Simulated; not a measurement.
# PC5: a trial structure relaxed, part 2 of 3

Aim: relax a trial structure of PC5 and see where it ends.

DFT PBE, scalar-relativistic, plane waves, PAW. The steps go on from the part before.

## (4) Rough relaxation on the coarse mesh

Contents of input.yaml:

```yaml
crystal:
  lattice:
    - [5.18975687, 0.0, 0.0]
    - [-2.59487843, 4.49446129, 0.0]
    - [0.0, 0.0, 4.80757672]
  atoms:
    - { symbol: P, position: [0.0, 0.0, 0.5] }
    - { symbol: C, position: [0.0, 0.67142123, 0.0] }
    - { symbol: C, position: [0.67142123, 0.0, 0.0] }
    - { symbol: C, position: [0.32857877, 0.32857877, 0.0] }
    - { symbol: C, position: [0.66666667, 0.33333333, 0.5] }
    - { symbol: C, position: [0.33333333, 0.66666667, 0.5] }
basis:
  ecutwfc: 420
kpoints:
  mp_grid: { grid: [6, 6, 4] }
hamiltonian:
  xc: pbe
scf:
  occupations: { method: gaussian, width: 0.1 }
  lower_state_search: "off"
output:
  forces: true
  stress: true
  eigenvalues: true
relax:
  adjacent_minimum: "off"
  f_tol: 0.04
  max_steps: 70
  cell: { stress_tol: 0.4 }
```

On the command line:

```bash
$ dft run input.yaml --threads 1 --pin off --max-ram 2560MiB --backend cpu --events-out ev --progress --plain --runs-dir out
```

What it wrote:

```text
Warning: RAYON_NUM_THREADS=1 ignored (pool sized by the plan → 1); use --threads N
Engine: dft, aarch64-unknown-linux-gnu
Pseudopotentials: kind: paw
Pseudopotential: P, paw, valence charge 5, recommended cutoff 420 eV (normal), P.paw
Pseudopotential: C, paw, valence charge 4, recommended cutoff 420 eV (normal), C.paw
Functional definition: PBE
  parameter kappa = 0.804
  parameter beta = 0.06672455060314922
  exchange = pbe_x(kappa = kappa, mu = beta*pi^2/3)
  correlation = pbe_c(beta = beta)
Crystal: 6 atoms, lattice volume = 112.138 Å³
Basis set: ecut = 420 eV, 2159 PW (Γ), exchange–correlation on 72×72×72 points (8 copies of the dense FFT grid, shifted against one another)
Bands: 19, of which v1, the nominal top of the filled ones, is band 13 counted from 1 (12 counted from 0)
Symmetry: 12 space group operations
Space group: P-62m (ITA 189), of the structure as read, at distance tolerance 4.8e-5 Å
k-points: 21 of 144 (time reversal used)
Non-local potential: P, projectors of the file, l = 0: 2, l = 1: 2, l = 2: 2
Non-local potential: C, projectors of the file, l = 0: 2, l = 1: 2, l = 2: 1
PAW form: soft (Blöchl's): semilocal exchange-correlation on the pseudo side does not see the compensation charge
PAW one-centre angular grid: P, 110 points (default); XC on 64 Gauss nodes
PAW one-centre angular grid: C, 110 points (default); XC on 64 Gauss nodes
Initial density: superposition of atomic densities (neutral atoms: chi_scale 0, normalization atom), corrected by the library's trained network
Initial wavefunctions: pseudopotential atomic-orbital guess
Functional: x = pbe(κ = 0.804, μ = 0.2195149727645171), c = pbe(β = 0.06672455060314922)
SCF iter   1: F=—  HF=-1978.153426 eV  |F-HF|=—  |Δ(HF+E_count)|=         —  Δρ=2.92e-3  dr2=8.62e-3  ethr=1.77e-3  ⟨swp⟩=5.7  Hψ=1789  notcnv=0
preconditioner: auto → Kerker (q_TF=auto, 2.124 Å⁻¹)  [metal: Δε(μ)=0.029 eV  Ē_g=5.856 eV  σ=0.100 eV  W_gap=0.16  n_scr=20 (ndim 8)  ℏωp=17.5 eV  f_vac=0.000  D(μ)=6.74/eV (n_scr^D=70)]
SCF iter   2: F=—  HF=-1978.151212 eV  |F-HF|=—  |Δ(HF+E_count)|=   2.21e-3  Δρ=1.29e-3  dr2=1.55e-3  ethr=3.45e-5  ⟨swp⟩=2.0  Hψ=784  notcnv=0  defer=3
SCF iter   3: F=—  HF=-1978.151865 eV  |F-HF|=—  |Δ(HF+E_count)|=   6.53e-4  Δρ=3.05e-4  dr2=1.00e-4  ethr=6.20e-6  ⟨swp⟩=2.8  Hψ=690  notcnv=0  defer=3
SCF iter   4: F=—  HF=-1978.151962 eV  |F-HF|=—  |Δ(HF+E_count)|=   9.70e-5  Δρ=8.67e-5  dr2=9.56e-6  ethr=4.01e-7  ⟨swp⟩=2.5  Hψ=644  notcnv=0  defer=3
SCF iter   5: F=—  HF=-1978.151939 eV  |F-HF|=—  |Δ(HF+E_count)|=   2.34e-5  Δρ=2.38e-5  dr2=6.98e-7  ethr=3.82e-8  ⟨swp⟩=2.2  Hψ=650  notcnv=0  defer=3
SCF iter   6: F=-1978.151939 eV  HF=-1978.151939 eV  |F-HF|=1.32e-8  |Δ(HF+E_count)|=   2.01e-7  Δρ=5.56e-6  dr2=2.18e-8  ethr=4.00e-10  ⟨swp⟩=7.4  Hψ=1948  notcnv=0
SCF 1 converged in 6 iterations: F = -1978.151939 eV  dr2 = 2.18e-8
relax step   1: F+E_penalty+E_count = -1978.15193894 eV  Δ(F+E_penalty+E_count) = +0.000e0 eV  max|allowed force component| = 2.727e-1 eV/Å  Δτ_max = 0.0000 Å  P = -22.595 GPa  Ω = 112.138 Å³  (6 SCF iters, dr2 threshold 1.00e-7 eV, accepted)
[... from here on, the SCF cycles and remarks between the steps are left out ...]
relax step   2: F+E_penalty+E_count = -1980.45650620 eV  Δ(F+E_penalty+E_count) = -2.305e0 eV  max|allowed force component| = 3.859e-1 eV/Å  Δτ_max = 0.0179 Å  P = -25.295 GPa  Ω = 96.987 Å³  energy of the carried Pulay correction = +1.921e-2 eV  (6 SCF iters, dr2 threshold 6.00e-7 eV, accepted)
relax step   3: F+E_penalty+E_count = -1982.71967373 eV  Δ(F+E_penalty+E_count) = -2.263e0 eV  max|allowed force component| = 5.543e-1 eV/Å  Δτ_max = 0.0243 Å  P = -26.728 GPa  Ω = 83.448 Å³  energy of the carried Pulay correction = +3.891e-2 eV  (6 SCF iters, dr2 threshold 6.00e-7 eV, accepted)
relax step   4: F+E_penalty+E_count = -1984.75700306 eV  Δ(F+E_penalty+E_count) = -2.037e0 eV  max|allowed force component| = 8.768e-1 eV/Å  Δτ_max = 0.0429 Å  P = -26.488 GPa  Ω = 71.916 Å³  energy of the carried Pulay correction = +5.798e-2 eV  (6 SCF iters, dr2 threshold 6.00e-7 eV, accepted)
relax step   5: F+E_penalty+E_count = -1986.64204121 eV  Δ(F+E_penalty+E_count) = -1.885e0 eV  max|allowed force component| = 1.598e0 eV/Å  Δτ_max = 0.0804 Å  P = -22.748 GPa  Ω = 61.547 Å³  energy of the carried Pulay correction = +7.724e-2 eV  (6 SCF iters, dr2 threshold 6.00e-7 eV, accepted)
relax step   6: F+E_penalty+E_count = -1988.59363774 eV  Δ(F+E_penalty+E_count) = -1.952e0 eV  max|allowed force component| = 2.610e0 eV/Å  Δτ_max = 0.1689 Å  P = -10.595 GPa  Ω = 52.411 Å³  energy of the carried Pulay correction = +9.612e-2 eV  (6 SCF iters, dr2 threshold 6.00e-7 eV, accepted)
relax step   7: F+E_penalty+E_count = -1989.57209883 eV  Δ(F+E_penalty+E_count) = -9.785e-1 eV  max|allowed force component| = 1.933e-1 eV/Å  Δτ_max = 0.1952 Å  P = +10.443 GPa  Ω = 47.928 Å³  energy of the carried Pulay correction = +1.061e-1 eV  (6 SCF iters, dr2 threshold 6.00e-7 eV, accepted)
relax step   8: F+E_penalty+E_count = -1989.96141297 eV  Δ(F+E_penalty+E_count) = -3.893e-1 eV  max|allowed force component| = 3.312e-1 eV/Å  Δτ_max = 0.0265 Å  P = +2.297 GPa  Ω = 50.910 Å³  energy of the carried Pulay correction = +9.940e-2 eV  (6 SCF iters, dr2 threshold 6.00e-7 eV, accepted)
relax step   9: F+E_penalty+E_count = -1990.06678575 eV  Δ(F+E_penalty+E_count) = -1.054e-1 eV  max|allowed force component| = 2.370e0 eV/Å  Δτ_max = 0.0565 Å  P = +9.937 GPa  Ω = 52.025 Å³  energy of the carried Pulay correction = +9.696e-2 eV  (6 SCF iters, dr2 threshold 6.00e-7 eV, accepted)
relax step  10: F+E_penalty+E_count = -1990.28294027 eV  Δ(F+E_penalty+E_count) = -2.162e-1 eV  max|allowed force component| = 7.529e-1 eV/Å  Δτ_max = 0.0498 Å  P = -0.738 GPa  Ω = 54.661 Å³  energy of the carried Pulay correction = +9.130e-2 eV  (7 SCF iters, dr2 threshold 6.00e-7 eV, accepted)
relax step  11: F+E_penalty+E_count = -1990.37036111 eV  Δ(F+E_penalty+E_count) = -8.742e-2 eV  max|allowed force component| = 1.657e-1 eV/Å  Δτ_max = 0.0107 Å  P = +0.446 GPa  Ω = 56.568 Å³  energy of the carried Pulay correction = +8.730e-2 eV  (6 SCF iters, dr2 threshold 6.00e-7 eV, accepted)
relax step  12: F+E_penalty+E_count = -1990.42682956 eV  Δ(F+E_penalty+E_count) = -5.647e-2 eV  max|allowed force component| = 7.375e-2 eV/Å  Δτ_max = 0.0051 Å  P = +0.545 GPa  Ω = 58.161 Å³  energy of the carried Pulay correction = +8.402e-2 eV  (6 SCF iters, dr2 threshold 6.00e-7 eV, accepted)
relax step  13: F+E_penalty+E_count = -1990.51510626 eV  Δ(F+E_penalty+E_count) = -8.828e-2 eV  max|allowed force component| = 3.650e-1 eV/Å  Δτ_max = 0.0033 Å  P = +1.146 GPa  Ω = 59.666 Å³  energy of the carried Pulay correction = +8.098e-2 eV  (6 SCF iters, dr2 threshold 6.00e-7 eV, accepted)
relax step  14: F+E_penalty+E_count = -1990.62469455 eV  Δ(F+E_penalty+E_count) = -1.096e-1 eV  max|allowed force component| = 4.611e-1 eV/Å  Δτ_max = 0.0080 Å  P = +1.042 GPa  Ω = 61.080 Å³  energy of the carried Pulay correction = +7.816e-2 eV  (6 SCF iters, dr2 threshold 6.00e-7 eV, accepted)
relax step  15: F+E_penalty+E_count = -1990.78559169 eV  Δ(F+E_penalty+E_count) = -1.609e-1 eV  max|allowed force component| = 1.536e-1 eV/Å  Δτ_max = 0.0177 Å  P = +0.688 GPa  Ω = 62.018 Å³  energy of the carried Pulay correction = +7.632e-2 eV  (6 SCF iters, dr2 threshold 6.00e-7 eV, accepted)
relax step  16: F+E_penalty+E_count = -1990.92065847 eV  Δ(F+E_penalty+E_count) = -1.351e-1 eV  max|allowed force component| = 5.755e-1 eV/Å  Δτ_max = 0.0034 Å  P = +2.712 GPa  Ω = 63.132 Å³  energy of the carried Pulay correction = +7.416e-2 eV  (6 SCF iters, dr2 threshold 6.00e-7 eV, accepted)
relax step  17: F+E_penalty+E_count = -1991.01404494 eV  Δ(F+E_penalty+E_count) = -9.339e-2 eV  max|allowed force component| = 1.070e-1 eV/Å  Δτ_max = 0.0145 Å  P = +2.155 GPa  Ω = 64.680 Å³  energy of the carried Pulay correction = +7.119e-2 eV  (6 SCF iters, dr2 threshold 6.00e-7 eV, accepted)
relax step  18: F+E_penalty+E_count = -1991.05578278 eV  Δ(F+E_penalty+E_count) = -4.174e-2 eV  max|allowed force component| = 9.351e-2 eV/Å  Δτ_max = 0.0080 Å  P = +0.439 GPa  Ω = 67.947 Å³  energy of the carried Pulay correction = +6.510e-2 eV  (7 SCF iters, dr2 threshold 6.00e-7 eV, accepted)
relax step  19: F+E_penalty+E_count = -1991.05969346 eV  Δ(F+E_penalty+E_count) = -3.911e-3 eV  max|allowed force component| = 1.333e-2 eV/Å  Δτ_max = 0.0033 Å  P = +0.084 GPa  Ω = 69.031 Å³  energy of the carried Pulay correction = +6.312e-2 eV  (6 SCF iters, dr2 threshold 6.00e-7 eV, accepted)
relax step  20: F+E_penalty+E_count = -1991.22147533 eV  Δ(F+E_penalty+E_count) = -1.618e-1 eV  max|allowed force component| = 2.816e-2 eV/Å  Δτ_max = 0.0000 Å  P = +1.532 GPa  Ω = 69.031 Å³  stress off target by 4.92e0 GPa  SCF on the basis re-selected at this cell (its energy is not comparable with the rows above)  (7 SCF iters)
relax step  21: F+E_penalty+E_count = -1991.28250299 eV  Δ(F+E_penalty+E_count) = -6.103e-2 eV  max|allowed force component| = 1.986e-2 eV/Å  Δτ_max = 0.0034 Å  P = +1.031 GPa  Ω = 71.943 Å³  energy of the carried Pulay correction = -6.233e-3 eV  (7 SCF iters, dr2 threshold 6.00e-7 eV, accepted)
relax step  22: F+E_penalty+E_count = -1991.31611940 eV  Δ(F+E_penalty+E_count) = -3.362e-2 eV  max|allowed force component| = 1.797e-2 eV/Å  Δτ_max = 0.0015 Å  P = +0.574 GPa  Ω = 74.726 Å³  energy of the carried Pulay correction = -1.201e-2 eV  (7 SCF iters, dr2 threshold 6.00e-7 eV, accepted)
relax step  23: F+E_penalty+E_count = -1991.32637028 eV  Δ(F+E_penalty+E_count) = -1.025e-2 eV  max|allowed force component| = 8.154e-2 eV/Å  Δτ_max = 0.0005 Å  P = -0.167 GPa  Ω = 77.717 Å³  energy of the carried Pulay correction = -1.799e-2 eV  (8 SCF iters, dr2 threshold 6.00e-7 eV, accepted)
relax step  24: F+E_penalty+E_count = -1991.32612709 eV  Δ(F+E_penalty+E_count) = +2.432e-4 eV  max|allowed force component| = 7.561e-3 eV/Å  Δτ_max = 0.0007 Å  P = -0.043 GPa  Ω = 78.185 Å³  energy of the carried Pulay correction = -1.894e-2 eV  (6 SCF iters, dr2 threshold 4.16e-7 eV, accepted)
relax step  25: F+E_penalty+E_count = -1991.37828817 eV  Δ(F+E_penalty+E_count) = -5.216e-2 eV  max|allowed force component| = 2.439e-2 eV/Å  Δτ_max = 0.0000 Å  P = +0.632 GPa  Ω = 78.185 Å³  stress off target by 1.51e0 GPa  SCF on the basis re-selected at this cell (its energy is not comparable with the rows above)  (6 SCF iters)
relax step  26: F+E_penalty+E_count = -1991.39216281 eV  Δ(F+E_penalty+E_count) = -1.387e-2 eV  max|allowed force component| = 1.113e-2 eV/Å  Δτ_max = 0.0022 Å  P = +0.499 GPa  Ω = 81.023 Å³  energy of the carried Pulay correction = -6.147e-3 eV  (7 SCF iters, dr2 threshold 6.00e-7 eV, accepted)
relax step  27: F+E_penalty+E_count = -1991.39453905 eV  Δ(F+E_penalty+E_count) = -2.376e-3 eV  max|allowed force component| = 1.268e-3 eV/Å  Δτ_max = 0.0027 Å  P = +0.135 GPa  Ω = 84.081 Å³  energy of the carried Pulay correction = -1.452e-2 eV  (7 SCF iters, dr2 threshold 6.00e-7 eV, accepted)
relax step  28: F+E_penalty+E_count = -1991.39014149 eV  Δ(F+E_penalty+E_count) = +4.398e-3 eV  max|allowed force component| = 5.761e-3 eV/Å  Δτ_max = 0.0012 Å  P = -0.025 GPa  Ω = 86.010 Å³  energy of the carried Pulay correction = -2.094e-2 eV  (8 SCF iters, accepted)
relax step  29: F+E_penalty+E_count = -1991.42042686 eV  Δ(F+E_penalty+E_count) = -3.029e-2 eV  max|allowed force component| = 4.390e-3 eV/Å  Δτ_max = 0.0000 Å  P = +0.072 GPa  Ω = 86.010 Å³  stress off target by 5.32e-1 GPa  SCF on the basis re-selected at this cell (its energy is not comparable with the rows above)  (6 SCF iters)
relax step  30: F+E_penalty+E_count = -1991.42151525 eV  Δ(F+E_penalty+E_count) = -1.088e-3 eV  max|allowed force component| = 5.994e-3 eV/Å  Δτ_max = 0.0006 Å  P = +0.026 GPa  Ω = 88.648 Å³  energy of the carried Pulay correction = -5.043e-3 eV  (6 SCF iters, dr2 threshold 6.00e-7 eV, accepted)
relax step  31: F+E_penalty+E_count = -1991.41822297 eV  Δ(F+E_penalty+E_count) = +3.292e-3 eV  max|allowed force component| = 4.219e-3 eV/Å  Δτ_max = 0.0001 Å  P = -0.016 GPa  Ω = 90.800 Å³  energy of the carried Pulay correction = -9.964e-3 eV  (8 SCF iters, accepted)
relax step  32: F+E_penalty+E_count = -1991.43095868 eV  Δ(F+E_penalty+E_count) = -1.274e-2 eV  max|allowed force component| = 3.515e-4 eV/Å  Δτ_max = 0.0000 Å  P = +0.025 GPa  Ω = 90.800 Å³  stress off target by 2.33e-1 GPa  SCF on the basis re-selected at this cell (its energy is not comparable with the rows above)  (5 SCF iters)
basis re-selected at this cell: Δ(F+E_penalty+E_count) = -1.274e-2 eV, ΔP = +0.041 GPa vs the last step (what re-selecting the basis moved, of the pressure what is left beyond the Pulay correction that the steps carried, after the strain that the cell walked since its last selection, with what the two solves' SCF thresholds leave and, on support functions, any second-order correction that the steps lacked; it is no measure of the basis error at this ecutwfc). This SCF's stress stands 2.33e-1 GPa from its target on what of the cell is left free (relax.cell.stress_tol is 4.00e-1 GPa) and its largest allowed force component is 3.51e-4 eV/Å (relax.f_tol is 4.00e-2 eV/Å): within both
SCF converged after 5 iterations
Free energy (F): -1991.430959 eV
Harris-Foulkes:  -1991.430959 eV  (|F-HF|=1.05e-9)
Internal energy: -1991.397233 eV  (E = F + TS)
E sigma→0 (E₀):  -1991.414096 eV
Entropy (-TS):   -0.033726 eV (-5.621 meV/atom)
Fermi energy:    3.219133 eV
--- Per-component energies (eV) ---
  E_band       = -91.246703
  E_kinetic    = 480.938139
  E_local      = -987.129533  (includes V_loc(G=0)·N_el)
  E_nonlocal   = 174.579844
  E_hartree    = 308.876862
  E_xc         = -291.480551
  E_vxc        = -344.423077  (∫ρ·V_xc dr)
  E_paw        = -1059.195772  (= ΣΔE_a)
  E_vpaw       = -32.965544  (= ΣTr[D̂ρ^β])
  E_aug_tail   = 0.000024  (compensation charges beyond the density's cutoff)
  E_ewald      = -617.986245
  E_smearing   = -0.033726  (= −TS)
  E_closure    = 0.000000  (closes the sum)
  Σ components = -1991.430959   (vs F -1991.430959, Δ=0.00e0)
--- Forces (eV/Å), atoms counted from 1 ---
  atom   1  P      0.00000000    -0.00000000    -0.00000000
  atom   2  C     -0.00017573     0.00030437    -0.00000000
  atom   3  C      0.00035146    -0.00000000     0.00000000
  atom   4  C     -0.00017573    -0.00030437    -0.00000000
  atom   5  C      0.00000000     0.00000000    -0.00000000
  atom   6  C      0.00000000    -0.00000000     0.00000000
  max |Σ_I F_I| component: 9.81e-16 eV/Å
--- Stress (GPa, compression-positive) ---
       -0.079078       0.000000       0.000000
       -0.000000      -0.079078      -0.000000
        0.000000      -0.000000       0.233324
  P = ⅓ Tr σ = 0.0251 GPa (0.251 kbar)
--- Band table (eV; the first three rows and the last of 21) ---
  k-point 0: bands = ["-15.5750", "-13.3307", "-2.8210", "-2.6985", "-2.4017", "-2.4017", "-1.7456", "-1.3756", "-1.3055", "-1.3055", "-0.7232", "-0.7232", "0.4661", "2.7050", "2.7050", "5.7391", "6.9257", "7.5865", "7.7300"]
  k-point 1: bands = ["-15.5749", "-13.3312", "-2.8697", "-2.5482", "-2.4015", "-2.4015", "-1.8748", "-1.3756", "-1.3054", "-1.3054", "-0.7235", "-0.7235", "0.4728", "2.7048", "2.7048", "5.7389", "6.8888", "7.7336", "7.7336"]
  k-point 2: bands = ["-15.5747", "-13.3316", "-2.8922", "-2.4013", "-2.4013", "-2.3461", "-2.0820", "-1.3756", "-1.3054", "-1.3054", "-0.7238", "-0.7238", "0.4789", "2.7046", "2.7046", "5.7378", "6.8676", "7.7369", "7.7369"]
  k-point 20: bands = ["-15.1946", "-9.0557", "-9.0557", "-9.0377", "-5.1970", "-5.1970", "-1.2584", "1.8978", "2.0032", "2.0032", "2.3575", "2.5235", "2.5235", "3.3155", "3.3155", "3.6230", "5.6078", "5.6078", "8.7374"]
--- Relaxed structure (28 steps of the walk, 28 accepted, 4 SCFs on fresh bases) ---
  F+E_penalty+E_count = -1991.43095868 eV   max|allowed force component| = 3.515e-4 eV/Å   (the final SCF, on the basis selected at the relaxed cell)
  cell:  # Å, volume = 90.8004 Å³
    - [3.6212767290192795, -2.014299727097495e-9, -1.9274057780395904e-26]
    - [-1.8106383627652052, 3.1361176424712633, 3.0008330643732394e-17]
    - [1.702726208927175e-32, 3.209891964169923e-17, 7.995280223667681]
  atoms:
    - { symbol: P, position: [1.4776524042505878e-18, 1.6800715138061568e-18, 0.5] }
    - { symbol: C, position: [3.3306690738754696e-16, 0.7772952294758008, 1.8314696217759377e-18] }
    - { symbol: C, position: [0.7772952294758003, 2.4593849777712376e-18, -1.1762740636041754e-27] }
    - { symbol: C, position: [0.22270477052419924, 0.2227047705241993, -1.8314696205995034e-18] }
    - { symbol: C, position: [0.6666666666666667, 0.33333333333333337, 0.5] }
    - { symbol: C, position: [0.33333333333333337, 0.6666666666666667, 0.5] }
```

Run time: 3 min. Hardware: 1 thread of Arm Neoverse V1, shared host; peak memory 0.41 GiB.

Step by step:

| step | energy from step 1 (eV/cell) | largest force component (eV/Å) | pressure (GPa) | volume (Å³) |
| --- | --- | --- | --- | --- |
| 1 | 0.0000 | 0.2727 | -22.60 | 112.14 |
| 2 | -2.3046 | 0.3859 | -25.29 | 96.99 |
| 3 | -4.5677 | 0.5543 | -26.73 | 83.45 |
| 4 | -6.6051 | 0.8768 | -26.49 | 71.92 |
| 5 | -8.4901 | 1.5976 | -22.75 | 61.55 |
| 6 | -10.4417 | 2.6098 | -10.59 | 52.41 |
| 7 | -11.4202 | 0.1933 | 10.44 | 47.93 |
| 8 | -11.8095 | 0.3312 | 2.30 | 50.91 |
| 9 | -11.9148 | 2.3697 | 9.94 | 52.02 |
| 10 | -12.1310 | 0.7529 | -0.74 | 54.66 |
| 11 | -12.2184 | 0.1657 | 0.45 | 56.57 |
| 12 | -12.2749 | 0.0737 | 0.54 | 58.16 |
| 13 | -12.3632 | 0.3650 | 1.15 | 59.67 |
| 14 | -12.4728 | 0.4611 | 1.04 | 61.08 |
| 15 | -12.6337 | 0.1536 | 0.69 | 62.02 |
| 16 | -12.7687 | 0.5755 | 2.71 | 63.13 |
| 17 | -12.8621 | 0.1070 | 2.15 | 64.68 |
| 18 | -12.9038 | 0.0935 | 0.44 | 67.95 |
| 19 | -12.9078 | 0.0133 | 0.08 | 69.03 |
| 20 | -13.0695 | 0.0282 | 1.53 | 69.03 |
| 21 | -13.1306 | 0.0199 | 1.03 | 71.94 |
| 22 | -13.1642 | 0.0180 | 0.57 | 74.73 |
| 23 | -13.1744 | 0.0815 | -0.17 | 77.72 |
| 24 | -13.1742 | 0.0076 | -0.04 | 78.19 |
| 25 | -13.2263 | 0.0244 | 0.63 | 78.19 |
| 26 | -13.2402 | 0.0111 | 0.50 | 81.02 |
| 27 | -13.2426 | 0.0013 | 0.14 | 84.08 |
| 28 | -13.2382 | 0.0058 | -0.02 | 86.01 |
| 29 | -13.2685 | 0.0044 | 0.07 | 86.01 |
| 30 | -13.2696 | 0.0060 | 0.03 | 88.65 |
| 31 | -13.2663 | 0.0042 | -0.02 | 90.80 |
| 32 | -13.2790 | 0.0004 | 0.03 | 90.80 |

Step 1 is the start. Steps 20, 25, 29, 32 each repeat the geometry before them on a plane-wave basis chosen anew, so the energy can jump there without any move. The walk judges its steps with a correction for the finite basis (Pulay term) that this column leaves out, so accepted steps can climb here and lower ones be refused.

|  | before | after | change |
| --- | --- | --- | --- |
| a (Å) | 5.190 | 3.621 | -30.2 % |
| b (Å) | 5.190 | 3.621 | -30.2 % |
| c (Å) | 4.808 | 7.995 | +66.3 % |
| volume (Å³/atom) | 18.69 | 15.13 | -19.0 % |
| shortest distance (Å) | 2.947 | 1.397 | -52.6 % |
| space group (0.01 Å) | P-62m | P-62m | same |

The run keeps the 12 symmetry operations of the start, so it could not have lowered the symmetry.

## (5) Spin check on a coarse mesh

Contents of input.yaml:

```yaml
crystal:
  lattice:
    - [3.621276729, 0.0, 0.0]
    - [-1.8106383645, 3.1361176415, 0.0]
    - [0.0, 0.0, 7.9952802237]
  atoms:
    - { symbol: P, position: [0.0, 0.0, 0.5] }
    - { symbol: C, position: [0.0, 0.7772952295, 0.0], spin: 1.0 }
    - { symbol: C, position: [0.7772952295, 0.0, 0.0], spin: 1.0 }
    - { symbol: C, position: [0.2227047705, 0.2227047705, 0.0], spin: 1.0 }
    - { symbol: C, position: [0.6666666667, 0.3333333333, 0.5], spin: 1.0 }
    - { symbol: C, position: [0.3333333333, 0.6666666667, 0.5], spin: 1.0 }
basis:
  ecutwfc: 420
kpoints:
  mp_grid: { grid: [6, 6, 2] }
hamiltonian:
  xc: pbe
scf:
  occupations: { method: gaussian, width: 0.1 }
  lower_state_search: "off"
output:
  forces: true
  stress: true
  eigenvalues: true
  populations: true
magnetization:
  spin_polarized: true
```

On the command line:

```bash
$ dft run input.yaml --threads 1 --pin off --max-ram 2560MiB --backend cpu --events-out ev --progress --plain --runs-dir out
```

What it wrote, cut to the lines that bear on the results:

```text
[...]
SCF converged after 34 iterations
Magnetization: -0.3399 μB (12.3300 up, 12.6700 down)
Absolute magnetization: 0.3426 μB (∫|ρ↑−ρ↓|, with the PAW one-centre terms)
Spin contamination: 0.0311 ħ² per cell (⟨S²⟩ above its minimum at these occupations)
[...]
--- Löwdin populations: 6 sites ---
  site symbol       q [e]    m [muB]
     0      P      4.0851    -0.0042
     1      C      3.9289    -0.1039
     2      C      3.9289    -0.1039
     3      C      3.9289    -0.1039
     4      C      4.3519    -0.0100
     5      C      4.3519    -0.0100
  spilling = 0.016984 (of n_electrons = 25.000000)
```

It took 17 s on 1 thread of Arm Neoverse V1, shared host; peak memory 0.31 GiB.

Per atom:

```tsv
atom	moment in the atom's sphere (μB)	Löwdin electrons
P1	0.00	4.09
C2	-0.05	3.93
C3	-0.05	3.93
C4	-0.05	3.93
C5	-0.01	4.35
C6	-0.01	4.35
```

The Löwdin counts miss 0.42 of the 25 electrons, which the atomic orbitals do not span, so they are no charges.

The same cell is solved with trial moments on C. The largest site moment that stays is 0.05 μB and the cell's total 0.34 μB. The workflow keeps spin only above 0.25 μB on a site, so the next run goes without spin, although a moment survived, so a magnetic state may lie a little lower.

(Part 2 of 3 ends here.)
